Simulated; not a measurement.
# CO on CoPtO2 (001), part 2 of 4

Aim: for CoPtO2, prepare the clean (001) slab, then find where and how strongly CO adsorbs.

DFT PBEsol, scalar-relativistic, plane waves, PAW.

## 5. CO at the top (O) site

input.yaml reads:

```yaml
crystal:
  lattice:
    - [2.8101831225, 0.0, 0.0]
    - [-1.4050915613, 2.4336899734, 0.0]
    - [0.0, 0.0, 27.9753249521]
  atoms:
    - { symbol: O, position: [0.0, 0.0, 0.3038391874] }
    - { symbol: Co, position: [0.3333333333, 0.6666666667, 0.3382704547] }
    - { symbol: O, position: [0.6666666667, 0.3333333333, 0.372701722] }
    - { symbol: Pt, position: [0.6666666667, 0.3333333333, 0.4439149008] }
    - { symbol: O, position: [0.6666666667, 0.3333333333, 0.5151130008] }
    - { symbol: Co, position: [0.0, 0.0, 0.5507607579] }
    - { symbol: O, position: [0.3333333333, 0.6666666667, 0.5822001984] }
    - { symbol: C, position: [0.3333333333, 0.6666666667, 0.6351039628] }
    - { symbol: O, position: [0.3333333333, 0.6666666667, 0.6762116175] }
basis:
  ecutwfc: 420
kpoints:
  mp_grid: { grid: [12, 12, 1] }
hamiltonian:
  xc: pbesol
scf:
  occupations: { method: gaussian, width: 0.1 }
output:
  forces: true
  eigenvalues: true
  write_density: true
  write_potential: true
  elf: true
  volumetric_format: npy
relax:
  adjacent_minimum: "off"
  f_tol: 0.03
  max_steps: 70
  constraints: [{ sites: [0, 1, 2] }]
efield:
  axis: 3
  dipole_correction: true
  ramp_width: 0.04
```

Run with:

```bash
> dft run input.yaml --threads 2 --pin off --max-ram 5120MiB --backend cpu --events-out ev --progress --plain --runs-dir out
```

The program printed:

```text
Warning: RAYON_NUM_THREADS=2 ignored (pool sized by the plan → 2); use --threads N
Engine: dft, x86_64-unknown-linux-gnu
Pseudopotentials: kind: paw
Pseudopotential: O, paw, valence charge 6, recommended cutoff 420 eV (normal), O.paw
Pseudopotential: Co, paw, valence charge 17, recommended cutoff 420 eV (normal), Co.paw
Pseudopotential: Pt, paw, valence charge 18, recommended cutoff 420 eV (normal), Pt.paw
Pseudopotential: C, paw, valence charge 4, recommended cutoff 420 eV (normal), C.paw
Functional definition: PBEsol
  exchange = pbesol_x
  correlation = pbesol_c
Crystal: 9 atoms, lattice volume = 191.326 Å³
Basis set: ecut = 420 eV, 3777 PW (Γ), exchange–correlation on 40×40×384 points (8 copies of the dense FFT grid, shifted against one another)
Bands: 52, of which v1, the nominal top of the filled ones, is band 43 counted from 1 (42 counted from 0)
Symmetry: 6 space group operations
Space group: P3m1 (ITA 156), of the structure as read, at distance tolerance 5.8e-5 Å
k-points: 19 of 144 (time reversal used)
Non-local potential: O, projectors of the file, l = 0: 2, l = 1: 2, l = 2: 1
Non-local potential: Co, projectors of the file, l = 0: 3, l = 1: 2, l = 2: 3, l = 3: 1
Non-local potential: Pt, projectors of the file, l = 0: 3, l = 1: 2, l = 2: 2, l = 3: 1
Non-local potential: C, projectors of the file, l = 0: 2, l = 1: 2, l = 2: 1
PAW form: soft (Blöchl's): semilocal exchange-correlation on the pseudo side does not see the compensation charge
PAW frozen core: O, regenerated for the run's functional, and the local potential with it (the file was generated under x = pbe(κ = 0.804, μ = 0.2195149727645171), c = pbe(β = 0.06672455060314922))
PAW frozen core: Co, regenerated for the run's functional, and the local potential with it (the file was generated under x = pbe(κ = 0.804, μ = 0.2195149727645171), c = pbe(β = 0.06672455060314922))
PAW frozen core: Pt, regenerated for the run's functional, and the local potential with it (the file was generated under x = pbe(κ = 0.804, μ = 0.2195149727645171), c = pbe(β = 0.06672455060314922))
PAW frozen core: C, regenerated for the run's functional, and the local potential with it (the file was generated under x = pbe(κ = 0.804, μ = 0.2195149727645171), c = pbe(β = 0.06672455060314922))
PAW one-centre angular grid: O, 110 points (default); XC on 64 Gauss nodes
PAW one-centre angular grid: Co, 590 points (default); XC on 64 Gauss nodes
PAW one-centre angular grid: Pt, 590 points (default); XC on 64 Gauss nodes
PAW one-centre angular grid: C, 110 points (default); XC on 64 Gauss nodes
Initial density: superposition of atomic densities (neutral atoms: chi_scale 0, normalization atom), corrected by the library's trained network
Initial wavefunctions: pseudopotential atomic-orbital guess
Functional: x = pbesol(κ = 0.804, μ = 0.12345679012345678), c = pbesol(β = 0.046)
SCF iter   1: F=—  HF=-25612.710143 eV  |F-HF|=—  |Δ(HF+E_count)|=         —  Δρ=2.49e-2  dr2=4.48e0  ethr=1.77e-3  p=0.135 e·Å  D=1.28e-1 V/Å  ΔV_dip=-3.58 eV  dr2_dipole=7.54e-1  V_vac-E_F(+/−)=4.18/7.76 eV  ⟨swp⟩=9.5  Hψ=4610  notcnv=0
efield: sawtooth ramp at fractional position 0.9700 (placed from the atoms, in the widest stretch of the axis that holds none; the zero of the levels goes with the place), width 0.0400; the density the first Hamiltonian is built on has a dipole p = 0.135 e·Å; the dipole correction subtracts the counter field D = 1.28e-1 V/Å, which shifts the + side's vacuum level by -3.58 eV against the − side's; the planar-averaged density in the ramp window peaks in size at 3.4e-5 e/Å³
preconditioner: auto → LDOS  [metal: Δε(μ)=0.006 eV  Ē_g=9.918 eV  σ=0.100 eV  W_gap=0.03  n_scr=20 (ndim 8)  ℏωp=21.1 eV  f_vac=0.552  D(μ)=8.35/eV (n_scr^D=78)  β→1.0]
SCF iter   2: F=—  HF=-25612.560641 eV  |F-HF|=—  |Δ(HF+E_count)|=   1.50e-1  Δρ=1.24e-2  dr2=1.34e0  ethr=1.77e-3  p=0.110 e·Å  D=1.04e-1 V/Å  ΔV_dip=-2.91 eV  dr2_dipole=4.79e-1  V_vac-E_F(+/−)=4.87/7.78 eV  ⟨swp⟩=2.8  Hψ=1747  notcnv=0  defer=27
SCF iter   3: F=—  HF=-25612.550958 eV  |F-HF|=—  |Δ(HF+E_count)|=   9.68e-3  Δρ=1.60e-2  dr2=1.33e0  ethr=1.55e-3  p=0.103 e·Å  D=9.77e-2 V/Å  ΔV_dip=-2.73 eV  dr2_dipole=5.97e-1  V_vac-E_F(+/−)=4.99/7.72 eV  ⟨swp⟩=2.4  Hψ=1383  notcnv=0  defer=27
SCF iter   4: F=—  HF=-25612.513937 eV  |F-HF|=—  |Δ(HF+E_count)|=   3.70e-2  Δρ=5.56e-3  dr2=2.21e-1  ethr=1.54e-3  p=0.098 e·Å  D=9.24e-2 V/Å  ΔV_dip=-2.58 eV  dr2_dipole=8.90e-2  V_vac-E_F(+/−)=5.13/7.71 eV  ⟨swp⟩=2.0  Hψ=1151  notcnv=0  defer=27
SCF iter   5: F=—  HF=-25612.510864 eV  |F-HF|=—  |Δ(HF+E_count)|=   3.07e-3  Δρ=2.13e-3  dr2=3.17e-2  ethr=2.57e-4  p=0.094 e·Å  D=8.91e-2 V/Å  ΔV_dip=-2.49 eV  dr2_dipole=1.10e-2  V_vac-E_F(+/−)=5.21/7.70 eV  ⟨swp⟩=1.8  Hψ=1213  notcnv=0  defer=27
SCF iter   6: F=—  HF=-25612.510312 eV  |F-HF|=—  |Δ(HF+E_count)|=   5.52e-4  Δρ=1.04e-3  dr2=4.37e-3  ethr=3.68e-5  p=0.092 e·Å  D=8.71e-2 V/Å  ΔV_dip=-2.44 eV  dr2_dipole=3.71e-5  V_vac-E_F(+/−)=5.24/7.68 eV  ⟨swp⟩=1.7  Hψ=1321  notcnv=0  defer=27
SCF iter   7: F=—  HF=-25612.510576 eV  |F-HF|=—  |Δ(HF+E_count)|=   2.64e-4  Δρ=3.24e-4  dr2=3.44e-4  ethr=5.08e-6  p=0.091 e·Å  D=8.59e-2 V/Å  ΔV_dip=-2.40 eV  dr2_dipole=6.45e-5  V_vac-E_F(+/−)=5.26/7.66 eV  ⟨swp⟩=1.5  Hψ=1018  notcnv=0  defer=27
SCF iter   8: F=—  HF=-25612.510624 eV  |F-HF|=—  |Δ(HF+E_count)|=   4.84e-5  Δρ=1.93e-4  dr2=1.08e-4  ethr=4.00e-7  p=0.091 e·Å  D=8.58e-2 V/Å  ΔV_dip=-2.40 eV  dr2_dipole=5.55e-6  V_vac-E_F(+/−)=5.26/7.66 eV  ⟨swp⟩=2.1  Hψ=1456  notcnv=0  defer=27
SCF iter   9: F=—  HF=-25612.510629 eV  |F-HF|=—  |Δ(HF+E_count)|=   4.94e-6  Δρ=1.45e-4  dr2=1.57e-4  ethr=1.25e-7  p=0.091 e·Å  D=8.58e-2 V/Å  ΔV_dip=-2.40 eV  dr2_dipole=3.20e-5  V_vac-E_F(+/−)=5.26/7.66 eV  ⟨swp⟩=2.1  Hψ=1403  notcnv=0  defer=27
SCF iter  10: F=-25612.510622 eV  HF=-25612.510629 eV  |F-HF|=7.66e-6  |Δ(HF+E_count)|=   4.90e-8  Δρ=6.14e-5  dr2=1.24e-5  ethr=2.62e-8  p=0.091 e·Å  D=8.57e-2 V/Å  ΔV_dip=-2.40 eV  dr2_dipole=6.98e-8  V_vac-E_F(+/−)=5.26/7.66 eV  ⟨swp⟩=24.0  Hψ=10142  notcnv=0
SCF 1 converged in 10 iterations: F = -25612.510622 eV  dr2 = 1.24e-5
relax step   1: F+E_penalty+E_count = -25612.51062167 eV  Δ(F+E_penalty+E_count) = +0.000e0 eV  max|allowed force component| = 2.997e0 eV/Å  Δτ_max = 0.0000 Å  (10 SCF iters, dr2 threshold 2.25e-5 eV, accepted)
[... from here on, the SCF cycles and remarks between the steps are left out ...]
relax step   2: F+E_penalty+E_count = -25612.67814924 eV  Δ(F+E_penalty+E_count) = -1.675e-1 eV  max|allowed force component| = 2.917e0 eV/Å  Δτ_max = 0.0640 Å  (7 SCF iters, dr2 threshold 1.00e-4 eV, accepted)
relax step   3: F+E_penalty+E_count = -25613.19977909 eV  Δ(F+E_penalty+E_count) = -5.216e-1 eV  max|allowed force component| = 3.959e0 eV/Å  Δτ_max = 0.1947 Å  (9 SCF iters, dr2 threshold 1.00e-4 eV, accepted)
relax step   4: F+E_penalty+E_count = -25613.65560417 eV  Δ(F+E_penalty+E_count) = -4.558e-1 eV  max|allowed force component| = 3.684e0 eV/Å  Δτ_max = 0.2000 Å  (8 SCF iters, dr2 threshold 1.00e-4 eV, accepted)
relax step   5: F+E_penalty+E_count = -25613.94324602 eV  Δ(F+E_penalty+E_count) = -2.876e-1 eV  max|allowed force component| = 4.262e0 eV/Å  Δτ_max = 0.1975 Å  (9 SCF iters, dr2 threshold 1.00e-4 eV, accepted)
relax step   6: F+E_penalty+E_count = -25614.26538834 eV  Δ(F+E_penalty+E_count) = -3.221e-1 eV  max|allowed force component| = 3.358e0 eV/Å  Δτ_max = 0.1947 Å  (8 SCF iters, dr2 threshold 1.00e-4 eV, accepted)
relax step   7: F+E_penalty+E_count = -25614.42822635 eV  Δ(F+E_penalty+E_count) = -1.628e-1 eV  max|allowed force component| = 5.070e-1 eV/Å  Δτ_max = 0.2000 Å  (7 SCF iters, dr2 threshold 1.00e-4 eV, accepted)
relax step   8: F+E_penalty+E_count = -25614.52159379 eV  Δ(F+E_penalty+E_count) = -9.337e-2 eV  max|allowed force component| = 1.281e0 eV/Å  Δτ_max = 0.1949 Å  (8 SCF iters, dr2 threshold 1.61e-5 eV, accepted)
relax step   9: F+E_penalty+E_count = -25614.60511568 eV  Δ(F+E_penalty+E_count) = -8.352e-2 eV  max|allowed force component| = 5.816e-1 eV/Å  Δτ_max = 0.1950 Å  (8 SCF iters, dr2 threshold 1.00e-4 eV, accepted)
relax step  10: F+E_penalty+E_count = -25614.66421204 eV  Δ(F+E_penalty+E_count) = -5.910e-2 eV  max|allowed force component| = 4.227e-1 eV/Å  Δτ_max = 0.1940 Å  (7 SCF iters, dr2 threshold 6.97e-5 eV, accepted)
relax step  11: F+E_penalty+E_count = -25614.70339024 eV  Δ(F+E_penalty+E_count) = -3.918e-2 eV  max|allowed force component| = 2.210e-1 eV/Å  Δτ_max = 0.2000 Å  (7 SCF iters, dr2 threshold 3.68e-5 eV, accepted)
relax step  12: F+E_penalty+E_count = -25614.72858606 eV  Δ(F+E_penalty+E_count) = -2.520e-2 eV  max|allowed force component| = 1.701e-1 eV/Å  Δτ_max = 0.1941 Å  (8 SCF iters, dr2 threshold 1.33e-5 eV, accepted)
relax step  13: F+E_penalty+E_count = -25614.74350972 eV  Δ(F+E_penalty+E_count) = -1.492e-2 eV  max|allowed force component| = 7.139e-2 eV/Å  Δτ_max = 0.1945 Å  (9 SCF iters, dr2 threshold 7.91e-6 eV, accepted)
relax step  14: F+E_penalty+E_count = -25614.75183106 eV  Δ(F+E_penalty+E_count) = -8.321e-3 eV  max|allowed force component| = 2.358e-2 eV/Å  Δτ_max = 0.1948 Å  (11 SCF iters, accepted)
relax step  15: F+E_penalty+E_count = -25614.75619968 eV  Δ(F+E_penalty+E_count) = -4.369e-3 eV  max|allowed force component| = 1.838e-2 eV/Å  Δτ_max = 0.1950 Å  (11 SCF iters, accepted)
relax step  16: F+E_penalty+E_count = -25614.75832048 eV  Δ(F+E_penalty+E_count) = -2.121e-3 eV  max|allowed force component| = 1.136e-2 eV/Å  Δτ_max = 0.1931 Å  (10 SCF iters, accepted)
relax step  17: F+E_penalty+E_count = -25614.75912200 eV  Δ(F+E_penalty+E_count) = -8.015e-4 eV  max|allowed force component| = 6.934e-3 eV/Å  Δτ_max = 0.1646 Å  (10 SCF iters, accepted)
WARN: The output density's exchange-correlation potential varies sharply where the density is thin. Do not read a vacuum level from v_tot or v_xc, or from such a field of the output density. On a cell that repeats whose density bears no net charge and no dipole along the vacuum's axis use v_es (v_loc + v_h of the components); under efield.dipole_correction with no amplitude use v_es + v_field, which holds any external_charges[].barrier, or the levels of the report's work_function block, which leave it out; under a non-zero efield.amplitude the vacuum is tilted and has no level; on a cell that repeats and bears such a dipole with no correction it is tilted too, and efield.dipole_correction with no amplitude gives each side of its ramp a level where efield: is served; in a cell that repeats whose density bears a net charge (total_charge, or a fill off its count) it is curved and has none; of a slab under crystal.periodic whose density bears no net charge use v_es, which has a level on each side, short of where the two are joined; of another it falls or rises all the way out and has none; of a slab beside external_charges read slab_vacuum_level instead, which it has where they leave it neutral. The grid or the basis barely resolves most such structure, and the values can differ between equally converged runs; as a rule a tighter scf.convergence.dr2_threshold does not remove it. Where the density itself ripples (under the LDA too) a higher basis.ecutwfc lessens it. The files hold the spikes' plane waves up to the density's cutoff. Files: v_tot_of_output_density and the like, and their columns of v_z.tsv (output.write_potential); v_xc_of_output_density and the like, and their columns of v_comp_z.tsv (output.write_potential_components). Measured: with its Gaussian average of σ = 0.25 Å subtracted twice, the exchange-correlation potential is over 0.1 eV at 445 of the grid points where the equally averaged density (valence and model cores) is under 1e-3 e/Å³, and 0.252 eV at the most among them, at an averaged density of 6.5e-8 e/Å³. The input density's (outcome.potential() and, of a run that writes arrays, v_tot and v_xc) is over 0.1 eV, so measured, at 553 points of its own thin density, 0.184 eV at the most. See output.write_potential in the manual, Limitations
SCF converged after 10 iterations
Free energy (F): -25614.759122 eV
Harris-Foulkes:  -25614.759122 eV  (|F-HF|=5.55e-8)
Internal energy: -25614.731376 eV  (E = F + TS)
E sigma→0 (E₀):  -25614.745249 eV
Entropy (-TS):   -0.027746 eV (-3.083 meV/atom)
Fermi energy:    2.198751 eV
Dipole field:    D = 0.086917 V/Å  (p = 0.091900 e·Å, saw-weighted, corrected)
Work function:   Φ+ = 5.3041 eV   Φ− = 7.7356 eV
Levels:          The Fermi level and band energies are counted from a zero that moves with the ramp; work functions are not
--- Per-component energies (eV) ---
  E_band       = -1857.148971
  E_kinetic    = 2497.707725
  E_local      = -140638.487691  (includes V_loc(G=0)·N_el)
  E_nonlocal   = 1392.729916
  E_hartree    = 68781.721743
  E_xc         = -978.735067
  E_vxc        = -1226.051237  (∫ρ·V_xc dr)
  E_paw        = -13137.300424  (= ΣΔE_a)
  E_vpaw       = -1447.290084  (= ΣTr[D̂ρ^β])
  E_aug_tail   = 0.012186  (compensation charges beyond the density's cutoff)
  E_efield     = 0.003994  (sawtooth field / dipole correction)
  E_vefield    = 0.795610  (∫n·V_field dr)
  E_ewald      = 56466.754883
  E_core_change = 0.861360  (= ΣΔE_core)
  E_smearing   = -0.027746  (= −TS)
  E_closure    = -0.000000  (closes the sum)
  Σ components = -25614.759122   (vs F -25614.759122, Δ=0.00e0)
--- Forces (eV/Å), atoms counted from 1 ---
  atom   1  O      0.00000000     0.00000000     1.18743868
  atom   2  Co     0.00000000     0.00000000    -1.44442929
  atom   3  O     -0.00000000    -0.00000000     0.25954282
  atom   4  Pt    -0.00000000    -0.00000000     0.00291391
  atom   5  O     -0.00000000     0.00000000    -0.00518329
  atom   6  Co    -0.00000000    -0.00000000    -0.00337610
  atom   7  O      0.00000000     0.00000000    -0.00210936
  atom   8  C      0.00000000     0.00000000     0.00693366
  atom   9  O      0.00000000     0.00000000    -0.00162954
  max |Σ_I F_I| component: 1.01e-4 eV/Å
--- Band table (eV; the first three rows and the last of 19) ---
  k-point 0: bands = ["-96.6159", "-92.7796", "-92.4206", "-56.1704", "-56.1704", "-56.1689", "-56.0312", "-56.0312", "-55.5370", "-51.1323", "-50.4852", "-50.4852", "-23.4711", "-22.1970", "-19.4016", "-18.4765", "-15.8885", "-8.1036", "-6.9981", "-6.7555", "-5.1602", "-5.0567", "-5.0567", "-5.0555", "-4.5424", "-4.5424", "-3.5746", "-3.5746", "-1.7058", "-1.7058", "-1.1510", "-1.1510", "-1.0085", "-0.3391", "-0.3391", "0.9197", "0.9197", "0.9851", "0.9851", "1.1179", "1.2429", "1.2429", "2.0244", "2.5304", "3.6149", "3.7192", "3.7192", "4.7203", "4.7203", "5.7394", "6.8776", "7.2746"]
[... 3 lines left out ...]
--- Relaxed structure (17 steps of the walk, 17 accepted, 0 SCFs on fresh bases) ---
  F+E_penalty+E_count = -25614.75912200 eV   max|allowed force component| = 6.934e-3 eV/Å
  atoms:
    - { symbol: O, position: [-1.8503717076816678e-17, -3.0839528462168923e-17, 0.3038391874] }
    - { symbol: Co, position: [0.3333333333333333, 0.6666666666666666, 0.3382704547] }
    - { symbol: O, position: [0.6666666666666667, 0.3333333333333333, 0.372701722] }
    - { symbol: Pt, position: [0.6666666666666667, 0.3333333333333333, 0.4436697206570689] }
    - { symbol: O, position: [0.6666666666666667, 0.3333333333333333, 0.5167995058443456] }
    - { symbol: Co, position: [-1.8503717076816653e-17, -3.0839528462168936e-17, 0.5441519436176595] }
    - { symbol: O, position: [0.3333333333333333, 0.6666666666666666, 0.6876940622817814] }
    - { symbol: C, position: [0.3333333333333333, 0.6666666666666666, 0.7294382790845166] }
    - { symbol: O, position: [0.3333333333333333, 0.6666666666666666, 0.7711778955091452] }
```

It took 1.9 min on 2 threads of Intel Xeon 6975P-C (Granite Rapids), shared host; peak memory 0.58 GiB.

Step by step:

| step | energy from step 1 (eV/cell) | largest force component (eV/Å) |
| --- | --- | --- |
| 1 | 0.0000 | 2.9968 |
| 2 | -0.1675 | 2.9167 |
| 3 | -0.6892 | 3.9587 |
| 4 | -1.1450 | 3.6842 |
| 5 | -1.4326 | 4.2615 |
| 6 | -1.7548 | 3.3583 |
| 7 | -1.9176 | 0.5070 |
| 8 | -2.0110 | 1.2811 |
| 9 | -2.0945 | 0.5816 |
| 10 | -2.1536 | 0.4227 |
| 11 | -2.1928 | 0.2210 |
| 12 | -2.2180 | 0.1701 |
| 13 | -2.2329 | 0.0714 |
| 14 | -2.2412 | 0.0236 |
| 15 | -2.2456 | 0.0184 |
| 16 | -2.2477 | 0.0114 |
| 17 | -2.2485 | 0.0069 |

Step 1 is the start.

Read from this run: work function 5.30 eV (top face), 7.74 eV (bottom face); dipole along +c 0.092 e·Å per cell.

Density in a lattice plane of the grid's cell (edges 2.81 and 27.98 Å, at 0.667 of the third edge), which holds Co and O and C.

Ten even steps from '0' (-0.01 e/Å³) to '9' (21.18 e/Å³):
```
000000
000000
000000
000000
001000
012100
000000
000000
000000
000000
000000
000000
029200
000000
000000
000000
000000
000000
000000
000000
```
Columns run along the first of these edges and rows up along the second, over one cell in 6 and 20 even steps from the bottom left corner. Atoms in the plane (fractional): Co at (0.33, 0.34), O at (0.33, 0.69), C at (0.33, 0.73), O at (0.33, 0.77).

ELF in the same plane.

Ten even steps from ' ' (0.00) to '@' (0.90):
```
            
            
            
--%%@@%%--  
==%%@@%%==  
++%%++%%++  
..++##++..  
..::::::....
....::....::
::      ::==
--::::::--==
..      ..::
..++@@++..::
++......++##
            
            
            
            
            
            
```
Columns run along the first of these edges and rows up along the second, over one cell in 6 and 20 even steps from the bottom left corner. Atoms in the plane (fractional): Co at (0.33, 0.34), O at (0.33, 0.69), C at (0.33, 0.73), O at (0.33, 0.77).

Both are smooth fields of the valence electrons: close to the nuclei they are not physical.

Maxima of ELF outside the ion cores: 0.89 beside O, off the lines to its neighbours, 0.6 Å from O; 0.85 on the O–Co line, 0.6 Å from O; 0.82 on the C–O line, 0.6 Å from C.

## 6. Changed: n_extra_bands 16

input.yaml reads:

```yaml
crystal:
  lattice:
    - [2.8101831225, 0.0, 0.0]
    - [-1.4050915613, 2.4336899734, 0.0]
    - [0.0, 0.0, 27.9753249521]
  atoms:
    - { symbol: O, position: [0.0, 0.0, 0.3038391874] }
    - { symbol: Co, position: [0.3333333333, 0.6666666667, 0.3382704547] }
    - { symbol: O, position: [0.6666666667, 0.3333333333, 0.372701722] }
    - { symbol: Pt, position: [0.6666666667, 0.3333333333, 0.4436697207] }
    - { symbol: O, position: [0.6666666667, 0.3333333333, 0.5167995058] }
    - { symbol: Co, position: [0.0, 0.0, 0.5441519436] }
    - { symbol: O, position: [0.3333333333, 0.6666666667, 0.6876940623] }
    - { symbol: C, position: [0.3333333333, 0.6666666667, 0.7294382791] }
    - { symbol: O, position: [0.3333333333, 0.6666666667, 0.7711778955] }
basis:
  ecutwfc: 420
kpoints:
  mp_grid: { grid: [12, 12, 1] }
hamiltonian:
  xc: pbesol
scf:
  occupations: { method: gaussian, width: 0.1 }
  n_extra_bands: 16
output:
  forces: true
  eigenvalues: true
efield:
  axis: 3
  dipole_correction: true
  ramp_width: 0.04
```

Run with:

```bash
> dft run input.yaml --threads 2 --pin off --max-ram 5120MiB --backend cpu --events-out ev --progress --plain --runs-dir out
```

The program printed (excerpt; [...] marks lines left out):

```text
Warning: RAYON_NUM_THREADS=2 ignored (pool sized by the plan → 2); use --threads N
scf.n_extra_bands = 16 over 43 filled bands (N_el = 86.0): the run solves 59 bands
[...]
Pseudopotentials: kind: paw
Pseudopotential: O, paw, valence charge 6, recommended cutoff 420 eV (normal), O.paw
Pseudopotential: Co, paw, valence charge 17, recommended cutoff 420 eV (normal), Co.paw
Pseudopotential: Pt, paw, valence charge 18, recommended cutoff 420 eV (normal), Pt.paw
[...]
  atom   1  O      0.00000000     0.00000000     1.18738339
  atom   2  Co     0.00000000     0.00000000    -1.44436608
  atom   3  O     -0.00000000    -0.00000000     0.25954876
  atom   4  Pt    -0.00000000    -0.00000000     0.00290756
  atom   5  O      0.00000000     0.00000000    -0.00519550
  atom   6  Co    -0.00000000    -0.00000000    -0.00336936
  atom   7  O      0.00000000     0.00000000    -0.00206284
  atom   8  C      0.00000000     0.00000000     0.00674567
[...]
--- Band table (eV; the first three rows and the last of 19) ---
[...]
```

Wall time 6.5 s (2 threads of Intel Xeon 6975P-C (Granite Rapids), shared host); peak memory 0.57 GiB.

| run | ending | energy change | gap (eV) | force (eV/Å) | cycles | time |
| --- | --- | --- | --- | --- | --- | --- |
| step 5 | converged | 0 | 0.00 | 1.44 | - | 1.9 min |
| variant | converged | 0.0 meV/atom | 0.00 | 1.44 | 13 | 6.5 s |

With the changed band count the energy agrees within 0.5 meV/atom.

[end of part 2 of 4]
